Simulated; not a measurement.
# MgO: an energy map of one atom, part 2 of 2

This session takes MgO and sets out to map the energy of atom 2 (O) over a plane.

DFT PBE, scalar-relativistic, plane waves, PAW.

### Step 9. At p = -0.300, q = 0.000

The COD cell was measured well above room temperature, so it is larger than a cold one.

The input, input.yaml:

```yaml
crystal:
  lattice:
    - [0.0, 2.13515, 2.13515]
    - [2.13515, 0.0, 2.13515]
    - [2.13515, 2.13515, 0.0]
  atoms:
    - { symbol: Mg, position: [0.0, 0.0, 0.0] }
    - { symbol: O, position: [0.5, 0.5, 0.4006477136] }
basis:
  ecutwfc: 420
kpoints:
  mp_grid: { grid: [10, 10, 10] }
hamiltonian:
  xc: pbe
scf:
  occupations: { method: gaussian, width: 0.05 }
output:
  forces: true
  stress: true
  eigenvalues: true
  write_density: true
  write_potential: true
  elf: true
  volumetric_format: npy
```

Command:

```sh
dft run input.yaml --threads 1 --pin off --max-ram 2560MiB --backend cpu --events-out ev --progress --plain --runs-dir out
```

The program printed:

```text
Warning: RAYON_NUM_THREADS=1 ignored (pool sized by the plan → 1); use --threads N
Engine: dft, aarch64-unknown-linux-gnu
Pseudopotentials: kind: paw
Pseudopotential: Mg, paw, valence charge 10, recommended cutoff 420 eV (normal), Mg.paw
Pseudopotential: O, paw, valence charge 6, recommended cutoff 420 eV (normal), O.paw
Functional definition: PBE
  parameter kappa = 0.804
  parameter beta = 0.06672455060314922
  exchange = pbe_x(kappa = kappa, mu = beta*pi^2/3)
  correlation = pbe_c(beta = beta)
Crystal: 2 atoms, lattice volume = 19.468 Å³
Basis set: ecut = 420 eV, 339 PW (Γ), exchange–correlation on 48×48×48 points (8 copies of the dense FFT grid, shifted against one another)
Bands: 12, of which v1, the nominal top of the filled ones, is band 8 counted from 1 (7 counted from 0)
Symmetry: 4 space group operations
Space group: Imm2 (ITA 44), of the structure as read, at distance tolerance 2.7e-5 Å
k-points: 171 of 1000 (time reversal used)
Non-local potential: Mg, projectors of the file, l = 0: 3, l = 1: 2, l = 2: 1
Non-local potential: O, projectors of the file, l = 0: 2, l = 1: 2, l = 2: 1
PAW form: soft (Blöchl's): semilocal exchange-correlation on the pseudo side does not see the compensation charge
PAW one-centre angular grid: Mg, 110 points (default); XC on 64 Gauss nodes
PAW one-centre angular grid: O, 110 points (default); XC on 64 Gauss nodes
Initial density: superposition of atomic densities (neutral atoms: chi_scale 0, normalization atom), corrected by the library's trained network
Initial wavefunctions: pseudopotential atomic-orbital guess
Functional: x = pbe(κ = 0.804, μ = 0.2195149727645171), c = pbe(β = 0.06672455060314922)
SCF iter   1: F=—  HF=-2493.922940 eV  |F-HF|=—  |Δ(HF+E_count)|=         —  Δρ=9.60e-4  dr2=9.27e-5  ethr=1.77e-3  ⟨swp⟩=5.7  Hψ=12209  notcnv=0
preconditioner: auto → none  [insulator: Δε(μ)=4.318 eV  Ē_g=18.056 eV  σ=0.050 eV  W_gap=1.00  n_scr=8 (ndim 8)  ℏωp=23.8 eV  f_vac=0.000  D(μ)=0.00/eV (n_scr^D=0)  ε∞_Penn≈2.7]
SCF iter   2: F=—  HF=-2493.923037 eV  |F-HF|=—  |Δ(HF+E_count)|=   9.66e-5  Δρ=4.90e-4  dr2=2.18e-5  ethr=5.79e-7  ⟨swp⟩=2.4  Hψ=4814  notcnv=0
SCF iter   3: F=—  HF=-2493.923059 eV  |F-HF|=—  |Δ(HF+E_count)|=   2.16e-5  Δρ=1.08e-4  dr2=7.73e-7  ethr=1.36e-7  ⟨swp⟩=2.0  Hψ=3198  notcnv=0
iter 4 did not close the SCF: its close was put off for the readings that it lacked (scf_convergence_deferred on its scf_iter line)
SCF iter   4: F=-2493.923059 eV  HF=-2493.923059 eV  |F-HF|=4.58e-8  |Δ(HF+E_count)|=   3.75e-7  Δρ=3.65e-5  dr2=8.98e-8  ethr=4.83e-9  ⟨swp⟩=2.0  Hψ=3318  notcnv=0
iter 5 did not close the SCF: its close was put off for the readings that it lacked (scf_convergence_deferred on its scf_iter line)
SCF iter   5: F=-2493.923059 eV  HF=-2493.923059 eV  |F-HF|=8.15e-10  |Δ(HF+E_count)|=   8.79e-8  Δρ=4.02e-6  dr2=1.51e-9  ethr=5.61e-10  ⟨swp⟩=2.0  Hψ=3420  notcnv=0
SCF iter   6: F=-2493.923059 eV  HF=-2493.923059 eV  |F-HF|=7.14e-11  |Δ(HF+E_count)|=  6.23e-11  Δρ=7.83e-7  dr2=3.99e-11  ethr=9.45e-12  ⟨swp⟩=4.8  Hψ=9844  notcnv=0
SCF 1 converged in 6 iterations: F = -2493.923059 eV  dr2 = 3.99e-11
SCF converged after 6 iterations
Free energy (F): -2493.923059 eV
Harris-Foulkes:  -2493.923059 eV  (|F-HF|=7.14e-11)
Internal energy: -2493.923059 eV  (E = F + TS)
E sigma→0 (E₀):  -2493.923059 eV
Fermi energy:    9.734842 eV
--- Per-component energies (eV) ---
  E_band       = -300.587818
  E_kinetic    = 255.528649
  E_local      = -1645.441204  (includes V_loc(G=0)·N_el)
  E_nonlocal   = 142.911473
  E_hartree    = 571.779912
  E_xc         = -105.136465
  E_vxc        = -134.712701  (∫ρ·V_xc dr)
  E_paw        = -450.015221  (= ΣΔE_a)
  E_vpaw       = -62.436518  (= ΣTr[D̂ρ^β])
  E_aug_tail   = 0.002432  (compensation charges beyond the density's cutoff)
  E_ewald      = -1263.552635
  E_smearing   = -0.000000  (= −TS)
  E_closure    = 0.000000  (closes the sum)
  Σ components = -2493.923059   (vs F -2493.923059, Δ=0.00e0)
--- Forces (eV/Å), atoms counted from 1 ---
  atom   1  Mg    -1.07709683    -1.07709683     0.00000000
  atom   2  O      1.07709500     1.07709500     0.00000000
  max |Σ_I F_I| component: 1.82e-6 eV/Å
--- Stress (GPa, compression-positive) ---
       10.357790      -2.589640      -0.000000
       -2.589640      10.357790       0.000000
       -0.000000       0.000000      -3.156611
  P = ⅓ Tr σ = 5.8530 GPa (58.530 kbar)
--- Band table (eV; the first three rows and the last of 171) ---
  k-point 0: bands = ["-64.7164", "-31.4558", "-31.4440", "-31.4283", "-9.4553", "7.4359", "7.5664", "7.5725", "11.8971", "23.1952", "23.5569", "23.6979"]
  k-point 1: bands = ["-64.7157", "-31.4615", "-31.4462", "-31.4291", "-9.3560", "6.9231", "7.3767", "7.5237", "12.5317", "22.2046", "23.3996", "23.8197"]
  k-point 2: bands = ["-64.7139", "-31.4787", "-31.4494", "-31.4311", "-9.0844", "5.6671", "7.2296", "7.3801", "13.7519", "20.5473", "23.7808", "24.1306"]
  k-point 170: bands = ["-64.7069", "-31.5072", "-31.4819", "-31.4536", "-8.0486", "3.7383", "6.2157", "6.3350", "16.6922", "17.0697", "20.3325", "25.7259"]
```

Wall time 4.5 s (1 thread of Arm Neoverse V2, shared host); peak memory 0.31 GiB.

Axes a, b and c in the maps are those of this run's conventional cell (a, b, c = 3.020, 4.270, 3.020 Å).

Density in a lattice plane of the grid's cell (edges 3.02 and 3.02 Å, at 0.000 of the third edge), which holds Mg and O.

Ten even steps from '0' (0.09 e/Å³) to '9' (31.42 e/Å³):
```
865210000000000000001256
543100000000000000000134
211000000000000000000011
000000000000000000000000
000000000000000000000000
000000000000000000000000
000000000000000000000000
000000000000000000000000
000000000001110000000000
000000000111111100000000
000000000112221100000000
000000000112221100000000
000000000112221100000000
000000000111111100000000
000000000001110000000000
000000000000000000000000
211000000000000000000011
543100000000000000000134
865210000000000000001256
986310000000000000001368
```
Columns run along the first of these edges and rows up along the second, over one cell in 24 and 20 even steps from the bottom left corner. Atoms in the plane (fractional): Mg at (0.00, 0.00), O at (0.50, 0.40).

ELF in the same plane.

Ten even steps from ' ' (0.03) to '@' (0.83):
```
::----====--          ......          --====----
--======--::                          ::--======
========::..        ..........        ..::======
==----::..      ..::::------::::..      ..::----
....          ::--++++******++++--::          ..
          ..--++**##%%%%%%%%%%##**++--..        
        ::==**##%%@@@@@@@@@@@@@@%%##**==::      
    ..::==**%%%%@@@@@@@@@@@@@@@@@@%%%%**==::..  
    ..--++##%%@@@@@@@@@@@@@@@@@@@@@@%%##++--..  
  ..::==**%%@@@@@@@@%%######%%@@@@@@@@%%**==::..
  ..::==**%%@@@@@@%%**++--++**%%@@@@@@%%**==::..
    ::==**%%@@@@@@%%**==::==**%%@@@@@@%%**==::  
    ..::++%%@@@@@@%%**++==++**%%@@@@@@%%++::..  
      ..--**@@@@@@@@%%##**##%%@@@@@@@@**--..    
        ..--##%%@@@@@@@@@@@@@@@@@@%%##--..      
----::......--**%%@@@@@@@@@@@@@@%%**--......::--
====----......==**%%@@@@@@@@@@%%**==......----==
--======::..  ::==**##%%%%%%##**==::  ..::======
::::--==--::    ..--++******++--..    ::--==--::
..::--====--      ..::::--::::..      --====--::
```
Columns run along the first of these edges and rows up along the second, over one cell in 24 and 20 even steps from the bottom left corner. Atoms in the plane (fractional): Mg at (0.00, 0.00), O at (0.50, 0.40).

Both are smooth fields of the valence electrons: close to the nuclei they are not physical.

Maxima of ELF outside the ion cores: 0.83 in the shell around O, 0.6 Å from O.

### Step 10. p = 0.000, q = -0.300

Changes to input.yaml since step 9:

```diff
@@ -7,3 +7,3 @@
     - { symbol: Mg, position: [0.0, 0.0, 0.0] }
-    - { symbol: O, position: [0.5, 0.5, 0.4006477136] }
+    - { symbol: O, position: [0.4297473245, 0.4297473245, 0.5702526755] }
 basis:
@@ -20,5 +20 @@
   eigenvalues: true
-  write_density: true
-  write_potential: true
-  elf: true
-  volumetric_format: npy
```

Command:

```sh
dft run input.yaml --threads 1 --pin off --max-ram 2560MiB --backend cpu --events-out ev --progress --plain --runs-dir out
```

The program printed:

```text
Warning: RAYON_NUM_THREADS=1 ignored (pool sized by the plan → 1); use --threads N
Engine: dft, aarch64-unknown-linux-gnu
Pseudopotentials: kind: paw
Pseudopotential: Mg, paw, valence charge 10, recommended cutoff 420 eV (normal), Mg.paw
Pseudopotential: O, paw, valence charge 6, recommended cutoff 420 eV (normal), O.paw
Functional definition: PBE
  parameter kappa = 0.804
  parameter beta = 0.06672455060314922
  exchange = pbe_x(kappa = kappa, mu = beta*pi^2/3)
  correlation = pbe_c(beta = beta)
Crystal: 2 atoms, lattice volume = 19.468 Å³
Basis set: ecut = 420 eV, 339 PW (Γ), exchange–correlation on 48×48×48 points (8 copies of the dense FFT grid, shifted against one another)
Bands: 12, of which v1, the nominal top of the filled ones, is band 8 counted from 1 (7 counted from 0)
Symmetry: 8 space group operations
Space group: I4mm (ITA 107), of the structure as read, at distance tolerance 2.7e-5 Å
k-points: 102 of 1000 (time reversal used)
Non-local potential: Mg, projectors of the file, l = 0: 3, l = 1: 2, l = 2: 1
Non-local potential: O, projectors of the file, l = 0: 2, l = 1: 2, l = 2: 1
PAW form: soft (Blöchl's): semilocal exchange-correlation on the pseudo side does not see the compensation charge
PAW one-centre angular grid: Mg, 110 points (default); XC on 64 Gauss nodes
PAW one-centre angular grid: O, 110 points (default); XC on 64 Gauss nodes
Initial density: superposition of atomic densities (neutral atoms: chi_scale 0, normalization atom), corrected by the library's trained network
Initial wavefunctions: pseudopotential atomic-orbital guess
Functional: x = pbe(κ = 0.804, μ = 0.2195149727645171), c = pbe(β = 0.06672455060314922)
SCF iter   1: F=—  HF=-2493.864634 eV  |F-HF|=—  |Δ(HF+E_count)|=         —  Δρ=1.03e-3  dr2=1.16e-4  ethr=1.77e-3  ⟨swp⟩=5.7  Hψ=7321  notcnv=0
preconditioner: auto → none  [insulator: Δε(μ)=4.334 eV  Ē_g=18.050 eV  σ=0.050 eV  W_gap=1.00  n_scr=8 (ndim 8)  ℏωp=23.8 eV  f_vac=0.000  D(μ)=0.00/eV (n_scr^D=0)  ε∞_Penn≈2.7]
SCF iter   2: F=—  HF=-2493.864671 eV  |F-HF|=—  |Δ(HF+E_count)|=   3.72e-5  Δρ=5.13e-4  dr2=2.39e-5  ethr=7.27e-7  ⟨swp⟩=2.4  Hψ=2858  notcnv=0
SCF iter   3: F=—  HF=-2493.864684 eV  |F-HF|=—  |Δ(HF+E_count)|=   1.35e-5  Δρ=1.04e-4  dr2=6.56e-7  ethr=1.49e-7  ⟨swp⟩=2.0  Hψ=1858  notcnv=0
iter 4 did not close the SCF: its close was put off for the readings that it lacked (scf_convergence_deferred on its scf_iter line)
SCF iter   4: F=-2493.864685 eV  HF=-2493.864685 eV  |F-HF|=8.62e-8  |Δ(HF+E_count)|=   3.73e-7  Δρ=3.37e-5  dr2=6.71e-8  ethr=4.10e-9  ⟨swp⟩=2.0  Hψ=1953  notcnv=0
iter 5 did not close the SCF: its close was put off for the readings that it lacked (scf_convergence_deferred on its scf_iter line)
SCF iter   5: F=-2493.864685 eV  HF=-2493.864685 eV  |F-HF|=2.23e-11  |Δ(HF+E_count)|=   1.12e-7  Δρ=3.20e-6  dr2=9.23e-10  ethr=4.20e-10  ⟨swp⟩=2.0  Hψ=2040  notcnv=0
SCF iter   6: F=-2493.864685 eV  HF=-2493.864685 eV  |F-HF|=2.91e-11  |Δ(HF+E_count)|=  4.22e-10  Δρ=5.46e-7  dr2=1.79e-11  ethr=5.77e-12  ⟨swp⟩=1.3  Hψ=3654  notcnv=0
SCF 1 converged in 6 iterations: F = -2493.864685 eV  dr2 = 1.79e-11
SCF converged after 6 iterations
Free energy (F): -2493.864685 eV
Harris-Foulkes:  -2493.864685 eV  (|F-HF|=2.91e-11)
Internal energy: -2493.864685 eV  (E = F + TS)
E sigma→0 (E₀):  -2493.864685 eV
Fermi energy:    9.725537 eV
--- Per-component energies (eV) ---
  E_band       = -300.586907
  E_kinetic    = 255.609117
  E_local      = -1646.736336  (includes V_loc(G=0)·N_el)
  E_nonlocal   = 142.938069
  E_hartree    = 572.355187
  E_xc         = -105.152892
  E_vxc        = -134.734014  (∫ρ·V_xc dr)
  E_paw        = -449.993218  (= ΣΔE_a)
  E_vpaw       = -62.376716  (= ΣTr[D̂ρ^β])
  E_aug_tail   = 0.002461  (compensation charges beyond the density's cutoff)
  E_ewald      = -1262.887074
  E_smearing   = -0.000000  (= −TS)
  E_closure    = 0.000000  (closes the sum)
  Σ components = -2493.864685   (vs F -2493.864685, Δ=0.00e0)
--- Forces (eV/Å), atoms counted from 1 ---
  atom   1  Mg     0.00000000     0.00000000    -2.33308480
  atom   2  O      0.00000000     0.00000000     2.33308368
  max |Σ_I F_I| component: 1.12e-6 eV/Å
--- Stress (GPa, compression-positive) ---
       -3.179088       0.000000       0.000000
        0.000000      -3.179088      -0.000000
        0.000000      -0.000000      27.015323
  P = ⅓ Tr σ = 6.8857 GPa (68.857 kbar)
--- Band table (eV; the first three rows and the last of 102) ---
  k-point 0: bands = ["-64.7165", "-31.4455", "-31.4423", "-31.4423", "-9.4538", "7.4578", "7.5555", "7.5555", "11.8952", "23.3628", "23.5431", "23.5431"]
  k-point 1: bands = ["-64.7158", "-31.4515", "-31.4443", "-31.4431", "-9.3543", "6.8685", "7.4674", "7.4992", "12.5169", "22.0607", "23.6652", "23.7310"]
  k-point 2: bands = ["-64.7140", "-31.4703", "-31.4465", "-31.4452", "-9.0821", "5.6339", "7.3242", "7.3593", "13.7179", "20.4353", "23.9393", "24.0309"]
  k-point 101: bands = ["-64.7067", "-31.5141", "-31.4680", "-31.4680", "-8.0563", "3.8327", "6.3321", "6.3321", "16.6621", "16.7348", "20.3197", "26.0613"]
```

Wall time 2 s (1 thread of Arm Neoverse V2, shared host); peak memory 0.28 GiB.

### Step 11. Point p = -0.300, q = -0.300

Changes to input.yaml since step 10:

```diff
@@ -7,3 +7,3 @@
     - { symbol: Mg, position: [0.0, 0.0, 0.0] }
-    - { symbol: O, position: [0.4297473245, 0.4297473245, 0.5702526755] }
+    - { symbol: O, position: [0.4297473245, 0.4297473245, 0.470900389] }
 basis:
@@ -20 +20,5 @@
   eigenvalues: true
+  write_density: true
+  write_potential: true
+  elf: true
+  volumetric_format: npy
```

Command:

```sh
dft run input.yaml --threads 1 --pin off --max-ram 2560MiB --backend cpu --events-out ev --progress --plain --runs-dir out
```

The program printed:

```text
Warning: RAYON_NUM_THREADS=1 ignored (pool sized by the plan → 1); use --threads N
Engine: dft, aarch64-unknown-linux-gnu
Pseudopotentials: kind: paw
Pseudopotential: Mg, paw, valence charge 10, recommended cutoff 420 eV (normal), Mg.paw
Pseudopotential: O, paw, valence charge 6, recommended cutoff 420 eV (normal), O.paw
Functional definition: PBE
  parameter kappa = 0.804
  parameter beta = 0.06672455060314922
  exchange = pbe_x(kappa = kappa, mu = beta*pi^2/3)
  correlation = pbe_c(beta = beta)
Crystal: 2 atoms, lattice volume = 19.468 Å³
Basis set: ecut = 420 eV, 339 PW (Γ), exchange–correlation on 48×48×48 points (8 copies of the dense FFT grid, shifted against one another)
Bands: 12, of which v1, the nominal top of the filled ones, is band 8 counted from 1 (7 counted from 0)
Symmetry: 2 space group operations
Space group: Cm (ITA 8), of the structure as read, at distance tolerance 2.7e-5 Å
k-points: 282 of 1000 (time reversal used)
Non-local potential: Mg, projectors of the file, l = 0: 3, l = 1: 2, l = 2: 1
Non-local potential: O, projectors of the file, l = 0: 2, l = 1: 2, l = 2: 1
PAW form: soft (Blöchl's): semilocal exchange-correlation on the pseudo side does not see the compensation charge
PAW one-centre angular grid: Mg, 110 points (default); XC on 64 Gauss nodes
PAW one-centre angular grid: O, 110 points (default); XC on 64 Gauss nodes
Initial density: superposition of atomic densities (neutral atoms: chi_scale 0, normalization atom), corrected by the library's trained network
Initial wavefunctions: pseudopotential atomic-orbital guess
Functional: x = pbe(κ = 0.804, μ = 0.2195149727645171), c = pbe(β = 0.06672455060314922)
SCF iter   1: F=—  HF=-2493.732764 eV  |F-HF|=—  |Δ(HF+E_count)|=         —  Δρ=1.24e-3  dr2=2.00e-4  ethr=1.77e-3  ⟨swp⟩=5.6  Hψ=20429  notcnv=0
preconditioner: auto → none  [insulator: Δε(μ)=4.193 eV  Ē_g=18.050 eV  σ=0.050 eV  W_gap=1.00  n_scr=8 (ndim 8)  ℏωp=23.8 eV  f_vac=0.000  D(μ)=0.00/eV (n_scr^D=0)  ε∞_Penn≈2.7]
SCF iter   2: F=—  HF=-2493.732770 eV  |F-HF|=—  |Δ(HF+E_count)|=   5.50e-6  Δρ=6.04e-4  dr2=4.49e-5  ethr=1.25e-6  ⟨swp⟩=2.6  Hψ=7808  notcnv=0
SCF iter   3: F=—  HF=-2493.732778 eV  |F-HF|=—  |Δ(HF+E_count)|=   8.16e-6  Δρ=1.23e-4  dr2=1.06e-6  ethr=2.81e-7  ⟨swp⟩=2.5  Hψ=5500  notcnv=0
SCF iter   4: F=—  HF=-2493.732777 eV  |F-HF|=—  |Δ(HF+E_count)|=   3.12e-7  Δρ=3.85e-5  dr2=1.05e-7  ethr=6.62e-9  ⟨swp⟩=2.0  Hψ=5124  notcnv=0
iter 5 did not close the SCF: its close was put off for the readings that it lacked (scf_convergence_deferred on its scf_iter line)
SCF iter   5: F=-2493.732778 eV  HF=-2493.732778 eV  |F-HF|=2.04e-9  |Δ(HF+E_count)|=   8.16e-8  Δρ=4.94e-6  dr2=2.27e-9  ethr=6.57e-10  ⟨swp⟩=2.0  Hψ=5640  notcnv=0
SCF iter   6: F=-2493.732778 eV  HF=-2493.732778 eV  |F-HF|=6.55e-11  |Δ(HF+E_count)|=  8.04e-10  Δρ=8.52e-7  dr2=4.38e-11  ethr=1.42e-11  ⟨swp⟩=4.9  Hψ=16358  notcnv=0
SCF 1 converged in 6 iterations: F = -2493.732778 eV  dr2 = 4.38e-11
SCF converged after 6 iterations
Free energy (F): -2493.732778 eV
Harris-Foulkes:  -2493.732778 eV  (|F-HF|=6.55e-11)
Internal energy: -2493.732778 eV  (E = F + TS)
E sigma→0 (E₀):  -2493.732778 eV
Fermi energy:    9.708930 eV
--- Per-component energies (eV) ---
  E_band       = -300.195126
  E_kinetic    = 256.276088
  E_local      = -1660.767412  (includes V_loc(G=0)·N_el)
  E_nonlocal   = 143.068213
  E_hartree    = 579.106933
  E_xc         = -105.329514
  E_vxc        = -134.968780  (∫ρ·V_xc dr)
  E_paw        = -449.877783  (= ΣΔE_a)
  E_vpaw       = -62.019743  (= ΣTr[D̂ρ^β])
  E_aug_tail   = 0.002461  (compensation charges beyond the density's cutoff)
  E_ewald      = -1256.211762
  E_smearing   = -0.000000  (= −TS)
  E_closure    = 0.000000  (closes the sum)
  Σ components = -2493.732778   (vs F -2493.732778, Δ=0.00e0)
--- Forces (eV/Å), atoms counted from 1 ---
  atom   1  Mg    -0.69489232    -0.69489232    -1.72970581
  atom   2  O      0.69489118     0.69489118     1.72970383
  max |Σ_I F_I| component: 1.98e-6 eV/Å
--- Stress (GPa, compression-positive) ---
        7.692953      -1.757698      -3.661912
       -1.757698       7.692953      -3.661912
       -3.661907      -3.661907      22.268472
  P = ⅓ Tr σ = 12.5515 GPa (125.515 kbar)
--- Band table (eV; the first three rows and the last of 282) ---
  k-point 0: bands = ["-64.6317", "-31.3912", "-31.3451", "-31.3399", "-9.4939", "7.3091", "7.3718", "7.6079", "11.8099", "23.3265", "23.5280", "24.3639"]
  k-point 1: bands = ["-64.6310", "-31.3924", "-31.3474", "-31.3461", "-9.3948", "6.7121", "7.3249", "7.5730", "12.4065", "21.9628", "23.6640", "24.4430"]
  k-point 2: bands = ["-64.6291", "-31.3966", "-31.3661", "-31.3486", "-9.1243", "5.5262", "7.2086", "7.4631", "13.5804", "20.2722", "23.8243", "24.4743"]
  k-point 281: bands = ["-64.6247", "-31.4622", "-31.3530", "-31.3477", "-8.3352", "3.2320", "6.7628", "6.8287", "15.6300", "19.4662", "23.5758", "23.6130"]
```

Wall time 7.2 s (1 thread of Arm Neoverse V2, shared host); peak memory 0.35 GiB.

Axes a, b and c in the maps are those of this run's conventional cell (a, b, c = 5.230, 3.020, 3.020 Å).

Density in a lattice plane of the grid's cell (edges 5.23 and 3.02 Å, at 0.000 of the third edge), which holds Mg and O.

Values in e/Å³, 6 rows by 12 columns:
```
 5.18  0.30  0.07  0.07  0.15  0.46  0.99  0.81  0.31  0.12  0.66  7.02
 0.13  0.08  0.07  0.16  0.84  3.66  4.88  1.52  0.30  0.10  0.16  0.23
 0.10  0.08  0.13  0.56  3.72  7.43  4.05  0.64  0.14  0.07  0.09  0.11
 0.11  0.22  0.33  0.98  2.92  2.49  0.64  0.16  0.07  0.07  0.08  0.09
 5.19  6.98  0.81  0.49  0.54  0.30  0.13  0.08  0.07  0.07  0.07  0.30
31.42  8.21  0.23  0.13  0.11  0.11  0.16  0.20  0.16  0.10  0.18  8.25
```
Columns run along the first of these edges and rows up along the second, over one cell in 12 and 6 even steps from the bottom left corner. Atoms in the plane (fractional): Mg at (0.00, 0.00), O at (0.43, 0.53).

ELF in the same plane.

Ten even steps from ' ' (0.02) to '@' (0.83):
```
--==--            ..--++########++--    ..====--
==::            ::++##%%@@@@@@%%##==    ::======
..            --**%%@@@@@@@@@@@@##--    ..----::
          ..--**%%@@%%##%%@@@@@@**::            
          ::**%%@@%%++==##@@@@%%==..            
        ..++%%@@@@++--++%%@@%%**::              
        ..++@@@@%%####%%@@@@**--..              
        ..==@@@@@@@@@@@@%%**--..                
..----::..--%%@@@@@@@@%%++::                    
======--..::**%%%%##**--..                    --
----==--....==++++--::..  ........        ..--==
..::==::    ::::..    ..::======--::..    --==::
```
Columns run along the first of these edges and rows up along the second, over one cell in 24 and 12 even steps from the bottom left corner. Atoms in the plane (fractional): Mg at (0.00, 0.00), O at (0.43, 0.53).

Both are smooth fields of the valence electrons: close to the nuclei they are not physical.

Maxima of ELF outside the ion cores: 0.84 in the shell around O, 0.7 Å from O.

### Step 12. The scan collected

Energy above the undisturbed cell in eV/cell; points alike by symmetry are filled in, and a dash was not computed:

| p \ q | -0.600 | -0.300 | 0.000 | 0.300 | 0.600 |
| --- | --- | --- | --- | --- | --- |
| -0.600 | 1.552 | 0.956 | 0.997 | 0.956 | 1.552 |
| -0.300 | 1.929 | 0.405 | 0.215 | 0.405 | 1.929 |
| 0.000 | 2.175 | 0.273 | 0.000 | 0.273 | 2.175 |
| 0.300 | 1.929 | 0.405 | 0.215 | 0.405 | 1.929 |
| 0.600 | 1.552 | 0.956 | 0.997 | 0.956 | 1.552 |

Pressure in GPa:

| p \ q | -0.600 | -0.300 | 0.000 | 0.300 | 0.600 |
| --- | --- | --- | --- | --- | --- |
| -0.600 | 46.3 | 30.3 | 28.7 | 30.3 | 46.3 |
| -0.300 | 46.2 | 12.6 | 5.9 | 12.6 | 46.2 |
| 0.000 | 47.5 | 6.9 | -1.7 | 6.9 | 47.5 |
| 0.300 | 46.2 | 12.6 | 5.9 | 12.6 | 46.2 |
| 0.600 | 46.3 | 30.3 | 28.7 | 30.3 | 46.3 |

Gap on the mesh in eV:

```
 p \ q  -0.600  -0.300  0.000  0.300  0.600
-0.600    3.71    3.94   4.14   3.94   3.71
-0.300    4.11    4.20   4.32   4.20   4.11
 0.000    4.30    4.34   4.35   4.34   4.30
 0.300    4.11    4.20   4.32   4.20   4.11
 0.600    3.71    3.94   4.14   3.94   3.71
```

### Step 13. Outcome

What follows sums up all 2 parts.

| quantity | value |
| --- | --- |
| highest point | 2.175 eV/cell at (p, q) = (0.000, -0.600) |
| lowest point away from the origin | 0.215 eV/cell at (-0.300, 0.000) |

In words: No computed point lies below the origin. The gap on the mesh runs from 3.71 to 4.35 eV over the map.
